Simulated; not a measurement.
# PbO2 (PbO2): a point defect seen from the nuclei (O vacancy)

Aim: the field gradients at and around a point defect: O vacancy in PbO2 (PbO2), cell charge +2. The cell is a supercell built from a structure deposited in the COD (listed for 16.0 GPa). Planned: a single point, then a relaxation, then a check of ecutrho_ratio with chi_scale.

Computed with an electronic-structure code (DFT, PBE, plane-wave PAW, default files, scalar-relativistic, as far as a step names no other, unless a step's input says otherwise).

## 1. The structure to begin with

Symmetry: F-43m, No. 216, cubic system. The conventional cell has a = 10.280 Å, b = 10.280 Å, c = 10.280 Å, α = 90.00°, β = 90.00°, γ = 90.00°. Pb (site symmetry 3m) has 7 O at 2.23 Å as nearest neighbours. Pb (site symmetry 3m) is surrounded by 8 O at 2.23 Å. O (site symmetry 2mm) has 4 Pb at 2.23 Å as nearest neighbours. O (site symmetry -43m) is surrounded by 4 Pb at 2.23 Å.

Structure file:

```
Pb O
1.0
     0.00000    5.14000    5.14000
     5.14000    0.00000    5.14000
     5.14000    5.14000    0.00000
Pb O
8 15
Cartesian
  0.0000 0.0000 0.0000
  2.5700 2.5700 0.0000
  2.5700 0.0000 2.5700
  5.1400 2.5700 2.5700
  0.0000 2.5700 2.5700
  2.5700 5.1400 2.5700
  2.5700 2.5700 5.1400
  5.1400 5.1400 5.1400
  3.8550 3.8550 1.2850
  3.8550 1.2850 3.8550
  6.4250 3.8550 3.8550
  1.2850 3.8550 3.8550
  3.8550 6.4250 3.8550
  3.8550 3.8550 6.4250
  6.4250 6.4250 6.4250
  3.8550 3.8550 3.8550
  6.4250 6.4250 3.8550
  6.4250 3.8550 6.4250
  8.9950 6.4250 6.4250
  3.8550 6.4250 6.4250
  6.4250 8.9950 6.4250
  6.4250 6.4250 8.9950
  8.9950 8.9950 8.9950
```

The vacant site is at (0.125, 0.125, 0.125) in fractional coordinates of the input's cell.

## 2. Gradients at the starting positions

The input, input.yaml:

```yaml
crystal:
  lattice:
    - [0.0, 5.14, 5.14]
    - [5.14, 0.0, 5.14]
    - [5.14, 5.14, 0.0]
  atoms:
    - { symbol: Pb, position: [0.0, 0.0, 0.0] }
    - { symbol: Pb, position: [0.0, 0.0, 0.5] }
    - { symbol: Pb, position: [0.0, 0.5, 0.0] }
    - { symbol: Pb, position: [0.0, 0.5, 0.5] }
    - { symbol: Pb, position: [0.5, 0.0, 0.0] }
    - { symbol: Pb, position: [0.5, 0.0, 0.5] }
    - { symbol: Pb, position: [0.5, 0.5, 0.0] }
    - { symbol: Pb, position: [0.5, 0.5, 0.5] }
    - { symbol: O, position: [0.125, 0.125, 0.625] }
    - { symbol: O, position: [0.125, 0.625, 0.125] }
    - { symbol: O, position: [0.125, 0.625, 0.625] }
    - { symbol: O, position: [0.625, 0.125, 0.125] }
    - { symbol: O, position: [0.625, 0.125, 0.625] }
    - { symbol: O, position: [0.625, 0.625, 0.125] }
    - { symbol: O, position: [0.625, 0.625, 0.625] }
    - { symbol: O, position: [0.375, 0.375, 0.375] }
    - { symbol: O, position: [0.375, 0.375, 0.875] }
    - { symbol: O, position: [0.375, 0.875, 0.375] }
    - { symbol: O, position: [0.375, 0.875, 0.875] }
    - { symbol: O, position: [0.875, 0.375, 0.375] }
    - { symbol: O, position: [0.875, 0.375, 0.875] }
    - { symbol: O, position: [0.875, 0.875, 0.375] }
    - { symbol: O, position: [0.875, 0.875, 0.875] }
total_charge: 2
kpoints:
  mp_grid: { grid: [3, 3, 3] }
scf:
  occupations: { method: fermi_dirac, width: 0.01 }
hamiltonian:
  xc: pbe
  pseudopotentials: { kind: paw }
output:
  forces: true
  stress: true
  populations: true
  efg: { quadrupole_moments_barn: { O: -0.02558 }, contact_densities: true }
```

Started as:

```console
> dft run input.yaml --threads 1 --pin off --max-ram 2560MiB --backend cpu --events-out ev --progress --plain --runs-dir out
```

Log:

```text
Warning: RAYON_NUM_THREADS=1 ignored (pool sized by the plan → 1); use --threads N
Pb: output.efg is read without spin–orbit coupling, which moves field gradients at and beside such atoms by some per cent and up to a factor of two; PAW files take it under magnetization.noncollinear and magnetization.spin_orbit
Engine: dft, aarch64-unknown-linux-gnu
Pseudopotentials: kind: paw
Pseudopotential: Pb, paw, valence charge 14, recommended cutoff 420 eV (normal), Pb.paw
Pseudopotential: O, paw, valence charge 6, recommended cutoff 420 eV (normal), O.paw
Functional definition: PBE
  parameter kappa = 0.804
  parameter beta = 0.06672455060314922
  exchange = pbe_x(kappa = kappa, mu = beta*pi^2/3)
  correlation = pbe_c(beta = beta)
Crystal: 23 atoms, lattice volume = 271.593 Å³
Basis set: ecut = 420 eV, 5209 PW (Γ), exchange–correlation on 100×100×100 points (8 copies of the dense FFT grid, shifted against one another)
Bands: 123, of which v1, the nominal top of the filled ones, is band 100 counted from 1 (99 counted from 0)
Symmetry: 24 space group operations
Space group: F-43m (ITA 216), of the structure as read, at distance tolerance 6.5e-5 Å
k-points: 4 of 27 (time reversal used)
Non-local potential: Pb, projectors of the file, l = 0: 2, l = 1: 2, l = 2: 2, l = 3: 2
Non-local potential: O, projectors of the file, l = 0: 2, l = 1: 2, l = 2: 1
PAW form: soft (Blöchl's): semilocal exchange-correlation on the pseudo side does not see the compensation charge
PAW one-centre angular grid: Pb, 590 points (default); XC on 64 Gauss nodes
PAW one-centre angular grid: O, 110 points (default); XC on 64 Gauss nodes
Initial density: superposition of atomic densities (neutral atoms scaled as one to the charged cell's electrons: chi_scale 0, normalization atom), corrected by the library's trained network
Initial wavefunctions: pseudopotential atomic-orbital guess
Functional: x = pbe(κ = 0.804, μ = 0.2195149727645171), c = pbe(β = 0.06672455060314922)
SCF iter   1: F=—  HF=-103763.733096 eV  |F-HF|=—  |Δ(HF+E_count)|=         —  Δρ=2.08e-2  dr2=1.23e0  ethr=1.77e-3  ⟨swp⟩=6.5  Hψ=2287  notcnv=0  defer=37
preconditioner: auto → LDOS  [insulator: Δε(μ)=0.620 eV  Ē_g=16.652 eV  σ=0.010 eV  W_gap=0.92  n_scr=64 (ndim 8)  ℏωp=31.9 eV  f_vac=0.038  D(μ)=6.79/eV (n_scr^D=58)  ε∞_Penn≈4.7  β→1.0]
SCF iter   2: F=—  HF=-103763.622302 eV  |F-HF|=—  |Δ(HF+E_count)|=   1.11e-1  Δρ=1.88e-2  dr2=1.33e0  ethr=6.17e-4  ⟨swp⟩=4.0  Hψ=1040  notcnv=0  defer=56
SCF iter   3: F=—  HF=-103763.277467 eV  |F-HF|=—  |Δ(HF+E_count)|=   3.45e-1  Δρ=4.68e-3  dr2=1.25e-1  ethr=6.17e-4  ⟨swp⟩=3.5  Hψ=847  notcnv=0  defer=56
SCF iter   4: F=—  HF=-103763.254777 eV  |F-HF|=—  |Δ(HF+E_count)|=   2.27e-2  Δρ=2.29e-3  dr2=2.26e-2  ethr=6.25e-5  ⟨swp⟩=3.0  Hψ=941  notcnv=0  defer=56
SCF iter   5: F=—  HF=-103763.253017 eV  |F-HF|=—  |Δ(HF+E_count)|=   1.76e-3  Δρ=1.92e-3  dr2=1.25e-2  ethr=1.13e-5  ⟨swp⟩=2.2  Hψ=604  notcnv=0  defer=56
SCF iter   6: F=—  HF=-103763.251438 eV  |F-HF|=—  |Δ(HF+E_count)|=   1.58e-3  Δρ=9.03e-4  dr2=3.38e-3  ethr=6.24e-6  ⟨swp⟩=2.2  Hψ=626  notcnv=0  defer=57
SCF iter   7: F=—  HF=-103763.250873 eV  |F-HF|=—  |Δ(HF+E_count)|=   5.65e-4  Δρ=3.10e-4  dr2=3.50e-4  ethr=1.69e-6  ⟨swp⟩=2.2  Hψ=620  notcnv=0  defer=57
SCF iter   8: F=—  HF=-103763.250809 eV  |F-HF|=—  |Δ(HF+E_count)|=   6.38e-5  Δρ=1.37e-4  dr2=7.57e-5  ethr=1.75e-7  ⟨swp⟩=3.5  Hψ=1014  notcnv=0  defer=57
SCF iter   9: F=—  HF=-103763.250294 eV  |F-HF|=—  |Δ(HF+E_count)|=   5.16e-4  Δρ=7.49e-5  dr2=2.52e-5  ethr=3.79e-8  ⟨swp⟩=2.0  Hψ=547  notcnv=0  defer=57
SCF iter  10: F=—  HF=-103763.250291 eV  |F-HF|=—  |Δ(HF+E_count)|=   2.14e-6  Δρ=4.67e-5  dr2=1.10e-5  ethr=1.26e-8  ⟨swp⟩=2.0  Hψ=453  notcnv=0  defer=57
SCF iter  11: F=—  HF=-103763.250290 eV  |F-HF|=—  |Δ(HF+E_count)|=   1.44e-6  Δρ=2.19e-5  dr2=1.64e-6  ethr=5.51e-9  ⟨swp⟩=2.0  Hψ=543  notcnv=0  defer=57
SCF iter  12: F=-103763.250290 eV  HF=-103763.250290 eV  |F-HF|=7.05e-8  |Δ(HF+E_count)|=   2.74e-7  Δρ=5.70e-6  dr2=8.89e-8  ethr=5.00e-11  ⟨swp⟩=13.5  Hψ=3277  notcnv=0
SCF 1 converged in 12 iterations: F = -103763.250290 eV  dr2 = 8.89e-8
SCF converged after 12 iterations
Free energy (F): -103763.250290 eV
Harris-Foulkes:  -103763.250290 eV  (|F-HF|=7.05e-8)
Internal energy: -103763.247730 eV  (E = F + TS)
E sigma→0 (E₀):  -103763.249010 eV
Entropy (-TS):   -0.002560 eV (-0.111 meV/atom)
Fermi energy:    11.997367 eV
--- Per-component energies (eV) ---
  E_band       = 338.328522
  E_kinetic    = 4976.477903
  E_local      = -11067.421369  (includes V_loc(G=0)·N_el)
  E_nonlocal   = 3566.952162
  E_hartree    = 4330.873297
  E_xc         = -2827.337675
  E_vxc        = -2421.648306  (∫ρ·V_xc dr)
  E_paw        = -85720.338307  (= ΣΔE_a)
  E_vpaw       = -3377.824391  (= ΣTr[D̂ρ^β])
  E_aug_tail   = 0.036390  (compensation charges beyond the density's cutoff)
  E_ewald      = -17022.490130
  E_smearing   = -0.002560  (= −TS)
  E_closure    = 0.000000  (closes the sum)
  E_deformation_potential = 39.659775  (in the stress; not in F)
  Σ components = -103763.250290   (vs F -103763.250290, Δ=0.00e0)
--- Forces (eV/Å), atoms counted from 1 ---
  atom   1  Pb    -1.10317877    -1.10317877    -1.10317877
  atom   2  Pb     1.10317877     1.10317877    -1.10317877
  atom   3  Pb     1.10317877    -1.10317877     1.10317877
  atom   4  Pb    -0.60018461     0.60018461     0.60018461
  atom   5  Pb    -1.10317877     1.10317877     1.10317877
  atom   6  Pb     0.60018461    -0.60018461     0.60018461
  atom   7  Pb     0.60018461     0.60018461    -0.60018461
  atom   8  Pb    -0.60018461    -0.60018461    -0.60018461
  atom   9  O      0.00000000    -0.00000000    -0.03610554
  atom  10  O      0.00000000    -0.03610554    -0.00000000
  atom  11  O      0.03610554     0.00000000    -0.00000000
  atom  12  O     -0.03610554    -0.00000000     0.00000000
  atom  13  O      0.00000000     0.03610554     0.00000000
  atom  14  O      0.00000000     0.00000000     0.03610554
  atom  15  O      0.00000000    -0.00000000     0.00000000
  atom  16  O     -0.00000000     0.00000000     0.00000000
  atom  17  O     -0.00000000    -0.00000000    -1.85549815
  atom  18  O     -0.00000000    -1.85549815    -0.00000000
  atom  19  O      1.85549815     0.00000000     0.00000000
  atom  20  O     -1.85549815     0.00000000     0.00000000
  atom  21  O     -0.00000000     1.85549815     0.00000000
  atom  22  O     -0.00000000     0.00000000     1.85549815
  atom  23  O      0.00000000     0.00000000    -0.00000000
  max |Σ_I F_I| component: 8.85e-16 eV/Å
--- Stress (GPa, compression-positive) ---
       28.292165       0.000000      -0.000000
        0.000000      28.292165       0.000000
       -0.000000       0.000000      28.292165
  P = ⅓ Tr σ = 28.2922 GPa (282.922 kbar)
--- PAW observables at the nuclei: V_zz in 10²¹ V/m², potentials from the cell's mean, atoms counted from 1 ---
  atom   1  Pb V_zz =   +15.739967   η = 0.0000   by run symmetry: allowed
            electrostatic potential = -17484.304866 V   contact ρ = 16531433.027394 e/Å³
  atom   2  Pb V_zz =   +15.739967   η = 0.0000   by run symmetry: allowed
            electrostatic potential = -17484.304866 V   contact ρ = 16531433.027394 e/Å³
  atom   3  Pb V_zz =   +15.739967   η = 0.0000   by run symmetry: allowed
            electrostatic potential = -17484.304866 V   contact ρ = 16531433.027394 e/Å³
  atom   4  Pb V_zz =    -0.302851   η = 0.0000   by run symmetry: allowed
            electrostatic potential = -17484.667721 V   contact ρ = 16531302.264631 e/Å³
  atom   5  Pb V_zz =   +15.739967   η = 0.0000   by run symmetry: allowed
            electrostatic potential = -17484.304866 V   contact ρ = 16531433.027394 e/Å³
  atom   6  Pb V_zz =    -0.302851   η = 0.0000   by run symmetry: allowed
            electrostatic potential = -17484.667721 V   contact ρ = 16531302.264631 e/Å³
  atom   7  Pb V_zz =    -0.302851   η = 0.0000   by run symmetry: allowed
            electrostatic potential = -17484.667721 V   contact ρ = 16531302.264631 e/Å³
  atom   8  Pb V_zz =    -0.302851   η = 0.0000   by run symmetry: allowed
            electrostatic potential = -17484.667721 V   contact ρ = 16531302.264631 e/Å³
  atom   9  O  V_zz =    -0.901395   η = 0.1444   by run symmetry: allowed   C_q = +0.5575 MHz
            electrostatic potential = -631.695090 V   contact ρ = 2160.313099 e/Å³
  atom  10  O  V_zz =    -0.901395   η = 0.1444   by run symmetry: allowed   C_q = +0.5575 MHz
            electrostatic potential = -631.695090 V   contact ρ = 2160.313099 e/Å³
  atom  11  O  V_zz =    -0.901395   η = 0.1444   by run symmetry: allowed   C_q = +0.5575 MHz
            electrostatic potential = -631.695090 V   contact ρ = 2160.313099 e/Å³
  atom  12  O  V_zz =    -0.901395   η = 0.1444   by run symmetry: allowed   C_q = +0.5575 MHz
            electrostatic potential = -631.695090 V   contact ρ = 2160.313099 e/Å³
  atom  13  O  V_zz =    -0.901395   η = 0.1444   by run symmetry: allowed   C_q = +0.5575 MHz
            electrostatic potential = -631.695090 V   contact ρ = 2160.313099 e/Å³
  atom  14  O  V_zz =    -0.901395   η = 0.1444   by run symmetry: allowed   C_q = +0.5575 MHz
            electrostatic potential = -631.695090 V   contact ρ = 2160.313099 e/Å³
  atom  15  O  V_zz =    -0.000000   η = 0.0000   by run symmetry: forbidden   C_q = +0.0000 MHz
            electrostatic potential = -631.207306 V   contact ρ = 2160.062465 e/Å³
  atom  16  O  V_zz =    +0.000000   η = 0.0000   by run symmetry: forbidden   C_q = -0.0000 MHz
            electrostatic potential = -631.892253 V   contact ρ = 2160.254857 e/Å³
  atom  17  O  V_zz =    +5.550475   η = 0.4394   by run symmetry: allowed   C_q = -3.4331 MHz
            electrostatic potential = -631.045397 V   contact ρ = 2160.993754 e/Å³
  atom  18  O  V_zz =    +5.550475   η = 0.4394   by run symmetry: allowed   C_q = -3.4331 MHz
            electrostatic potential = -631.045397 V   contact ρ = 2160.993754 e/Å³
  atom  19  O  V_zz =    +5.550475   η = 0.4394   by run symmetry: allowed   C_q = -3.4331 MHz
            electrostatic potential = -631.045397 V   contact ρ = 2160.993754 e/Å³
  atom  20  O  V_zz =    +5.550475   η = 0.4394   by run symmetry: allowed   C_q = -3.4331 MHz
            electrostatic potential = -631.045397 V   contact ρ = 2160.993754 e/Å³
  atom  21  O  V_zz =    +5.550475   η = 0.4394   by run symmetry: allowed   C_q = -3.4331 MHz
            electrostatic potential = -631.045397 V   contact ρ = 2160.993754 e/Å³
  atom  22  O  V_zz =    +5.550475   η = 0.4394   by run symmetry: allowed   C_q = -3.4331 MHz
            electrostatic potential = -631.045397 V   contact ρ = 2160.993754 e/Å³
  atom  23  O  V_zz =    -0.000000   η = 0.0000   by run symmetry: forbidden   C_q = +0.0000 MHz
            electrostatic potential = -632.014017 V   contact ρ = 2159.608445 e/Å³
--- Band table (eV) ---
  k-point 0: bands = ["-7.7355", "-6.9298", "-6.9298", "-6.9298", "-6.6597", "-6.6597", "-6.6404", "-6.0671", "-5.9211", "-5.9211", "-5.6334", "-5.6069", "-5.6069", "-5.6069", "-4.2786", "-3.8508", "-3.8508", "-3.8508", "-3.7253", "-3.7253", "-3.6971", "-3.6971", "-3.6971", "-3.6939", "-3.6939", "-3.6939", "-3.6083", "-3.6083", "-3.6083", "-3.4665", "-3.4665", "-3.4665", "-3.4201", "-3.4201", "-3.3803", "-3.3803", "-3.3803", "-3.3004", "-3.3004", "-3.3004", "-3.2407", "-3.2407", "-3.2407", "-3.2085", "-3.2085", "-3.1552", "-3.1552", "-3.1552", "-2.4101", "-1.9683", "-1.9683", "-1.9683", "-1.3080", "-1.0783", "-1.0783", "3.2784", "3.2784", "3.2784", "4.4107", "5.4473", "5.4473", "5.4473", "6.6020", "6.6020", "6.6020", "6.9321", "6.9321", "6.9321", "7.7270", "8.1968", "8.1968", "8.1968", "8.5000", "8.5000", "8.5787", "8.5787", "8.5787", "9.2623", "9.2623", "9.2623", "9.8713", "9.8713", "9.8713", "9.9375", "10.3573", "10.3573", "10.3845", "10.3845", "10.3845", "10.4747", "10.4747", "10.4747", "11.0905", "11.0905", "11.0905", "11.7778", "11.7778", "11.7778", "11.9257", "11.9257", "11.9257", "14.1750", "14.1750", "14.1750", "14.8842", "15.1875", "15.1875", "15.1875", "16.4600", "18.9944", "18.9944", "18.9944", "19.4404", "19.4404", "19.6910", "19.6910", "19.6910", "19.7862", "21.2133", "21.2133", "21.2133", "22.4666", "22.4666"]
  k-point 1: bands = ["-7.4845", "-7.0018", "-6.7829", "-6.7829", "-6.5960", "-6.5960", "-6.5332", "-6.0962", "-6.0940", "-6.0940", "-5.9188", "-5.8983", "-5.8983", "-5.6367", "-5.1259", "-3.8085", "-3.8085", "-3.6928", "-3.6921", "-3.6921", "-3.6423", "-3.6423", "-3.6388", "-3.6194", "-3.6009", "-3.6009", "-3.5567", "-3.5567", "-3.4612", "-3.4547", "-3.4547", "-3.3998", "-3.3998", "-3.3681", "-3.3654", "-3.3083", "-3.3083", "-3.2684", "-3.2684", "-3.2001", "-3.2001", "-3.1813", "-3.1813", "-3.1611", "-3.0898", "-3.0427", "-3.0427", "-2.8478", "-2.3787", "-1.9744", "-1.9744", "-1.9547", "-1.5525", "-1.4867", "-1.4867", "3.4665", "3.6407", "3.6407", "4.2791", "4.6590", "4.6590", "5.7891", "6.9655", "6.9796", "6.9796", "6.9955", "7.2442", "7.2442", "7.6373", "7.7873", "7.7873", "7.8120", "7.9285", "8.2884", "8.2884", "8.6490", "9.0663", "9.0663", "9.3171", "9.4499", "9.4499", "9.6335", "9.6335", "10.0717", "10.4254", "10.4254", "10.6418", "10.6418", "10.8728", "10.8992", "10.9016", "10.9016", "11.0414", "11.0414", "11.2110", "11.2110", "11.4976", "11.5144", "11.7054", "11.7054", "12.4505", "13.9771", "14.2461", "14.2461", "14.7933", "15.0916", "15.1743", "15.1743", "16.7385", "18.6218", "18.9303", "18.9303", "19.3542", "19.7854", "19.7854", "19.8267", "20.3244", "20.3244", "21.1342", "21.3388", "21.3388", "22.0918", "22.0918"]
  k-point 2: bands = ["-7.3899", "-6.8135", "-6.8135", "-6.8007", "-6.6442", "-6.5880", "-6.4626", "-6.2621", "-6.0885", "-6.0851", "-5.9968", "-5.9252", "-5.9252", "-5.7752", "-5.3160", "-3.7613", "-3.7613", "-3.7223", "-3.6528", "-3.6272", "-3.6272", "-3.6147", "-3.6055", "-3.6022", "-3.6022", "-3.5663", "-3.5421", "-3.5421", "-3.4809", "-3.4528", "-3.4528", "-3.4502", "-3.4231", "-3.4231", "-3.3615", "-3.3328", "-3.3141", "-3.3141", "-3.2538", "-3.2538", "-3.2312", "-3.1974", "-3.0854", "-3.0695", "-3.0695", "-2.9408", "-2.8162", "-2.6868", "-2.3080", "-2.0069", "-2.0069", "-1.9395", "-1.7173", "-1.7036", "-1.4930", "3.3010", "3.3010", "4.0853", "4.6332", "4.8487", "4.8487", "4.9738", "6.5366", "6.5366", "6.9293", "7.3641", "7.3641", "7.7688", "7.7946", "7.9499", "8.1836", "8.1836", "8.3965", "8.4700", "8.5074", "8.6197", "8.6197", "8.7074", "8.7327", "8.7327", "8.9392", "9.6388", "9.6388", "10.1403", "10.2574", "10.4845", "10.4935", "10.5673", "10.7277", "10.7277", "11.1041", "11.1365", "11.1365", "11.2108", "11.2108", "11.4742", "11.5840", "11.5840", "11.9734", "11.9734", "12.3928", "13.6859", "14.3174", "14.3174", "14.8532", "14.9392", "15.1860", "15.1860", "16.7014", "18.4060", "18.6441", "19.1678", "19.1872", "19.1872", "20.3477", "20.6324", "20.6324", "20.7824", "21.2223", "21.2223", "21.3448", "21.9942", "21.9942"]
  k-point 3: bands = ["-7.1587", "-6.9389", "-6.8945", "-6.6455", "-6.6136", "-6.6047", "-6.3597", "-6.2889", "-6.1576", "-6.1436", "-6.1068", "-6.0275", "-5.9315", "-5.7162", "-5.6119", "-3.7540", "-3.7323", "-3.6818", "-3.6538", "-3.6307", "-3.6085", "-3.5894", "-3.5849", "-3.5823", "-3.5755", "-3.5717", "-3.5479", "-3.5322", "-3.4989", "-3.4670", "-3.4491", "-3.4379", "-3.4107", "-3.4097", "-3.3849", "-3.3547", "-3.3022", "-3.2941", "-3.2874", "-3.2748", "-3.2205", "-3.2169", "-3.2126", "-3.0514", "-2.9957", "-2.5700", "-2.4418", "-2.4215", "-2.2141", "-2.1723", "-2.1558", "-2.0192", "-1.8492", "-1.8065", "-1.7754", "3.4935", "3.7290", "3.7709", "4.1861", "4.3274", "5.2467", "5.6917", "6.1629", "6.8242", "6.8799", "7.1697", "7.3298", "7.4986", "7.6231", "7.9347", "8.0145", "8.0688", "8.1663", "8.2895", "8.6033", "8.6107", "8.7129", "8.7659", "9.0546", "9.0952", "9.6238", "9.6395", "9.8262", "9.9410", "9.9501", "10.3615", "10.4525", "10.6164", "10.7473", "10.8460", "10.9108", "11.1088", "11.1519", "11.2066", "11.2843", "11.3120", "11.5449", "11.6389", "11.6799", "11.8343", "13.2570", "13.6729", "13.9778", "14.2328", "14.7713", "14.9030", "15.2237", "15.2844", "16.8727", "18.4164", "18.7026", "18.9454", "18.9755", "19.9306", "20.2493", "20.2815", "20.4943", "20.9992", "21.3421", "21.5236", "21.5657", "21.7973", "21.9913"]
--- Löwdin populations: 23 sites ---
  site symbol       q [e]
     0     Pb     12.4361
     1     Pb     12.4361
     2     Pb     12.4361
     3     Pb     12.3394
     4     Pb     12.4361
     5     Pb     12.3394
     6     Pb     12.3394
     7     Pb     12.3394
     8      O      6.6650
     9      O      6.6650
    10      O      6.6650
    11      O      6.6650
    12      O      6.6650
    13      O      6.6650
    14      O      6.6583
    15      O      6.6696
    16      O      6.6383
    17      O      6.6383
    18      O      6.6383
    19      O      6.6383
    20      O      6.6383
    21      O      6.6383
    22      O      6.6928
  spilling = 0.005286 (of n_electrons = 200.000000)
```

Wall time 34 s (1 thread of an Arm CPU, shared host); peak memory 0.58 GiB.

The run ends with no gap over 0.1 eV on the mesh, largest force 1.911 eV/Å, pressure 28.3 GPa.

Like atoms gathered into sites:

| site | atoms | distance from the defect (Å) | V_zz (10²¹ V/m²) | η | C_Q (MHz) |
| --- | --- | --- | --- | --- | --- |
| Pb1 | 1, 2, 3, 5 | 2.23 | 15.74 | 0.00 | – |
| O17 | 17, 18, 19, 20, … | 2.57 | 5.55 | 0.44 | -3.43 (¹⁷O) |
| O9 | 9, 10, 11, 12, … | 3.63 | -0.90 | 0.14 | 0.558 (¹⁷O) |
| Pb4 | 4, 6, 7, 8 | 4.26 | -0.30 | 0.00 | – |
| O16 | 16 | 4.45 | 0.00 | – | 0 (¹⁷O) |
| O23 | 23 | 4.45 | 0.00 | – | 0 (¹⁷O) |
| O15 | 15 | 5.14 | 0.00 | – | 0 (¹⁷O) |

V_zz is the principal component of the electric field gradient with the largest magnitude, η = (V_xx − V_yy)/V_zz and C_Q = eQV_zz/h. Quadrupole moments are those of Pyykkö's year-2017 table. A dash under C_Q marks elements without a common quadrupolar isotope.

Direction of the V_zz axis (Cartesian unit vector):

| site | atom | x | y | z |
| --- | --- | --- | --- | --- |
| Pb1 | 1 | 0.58 | 0.58 | 0.58 |
| Pb4 | 4 | 0.58 | -0.58 | -0.58 |
| O9 | 9 | 0.00 | 0.00 | 1.00 |
| O17 | 17 | 0.00 | 0.00 | 1.00 |

[end of part 1 of 4]
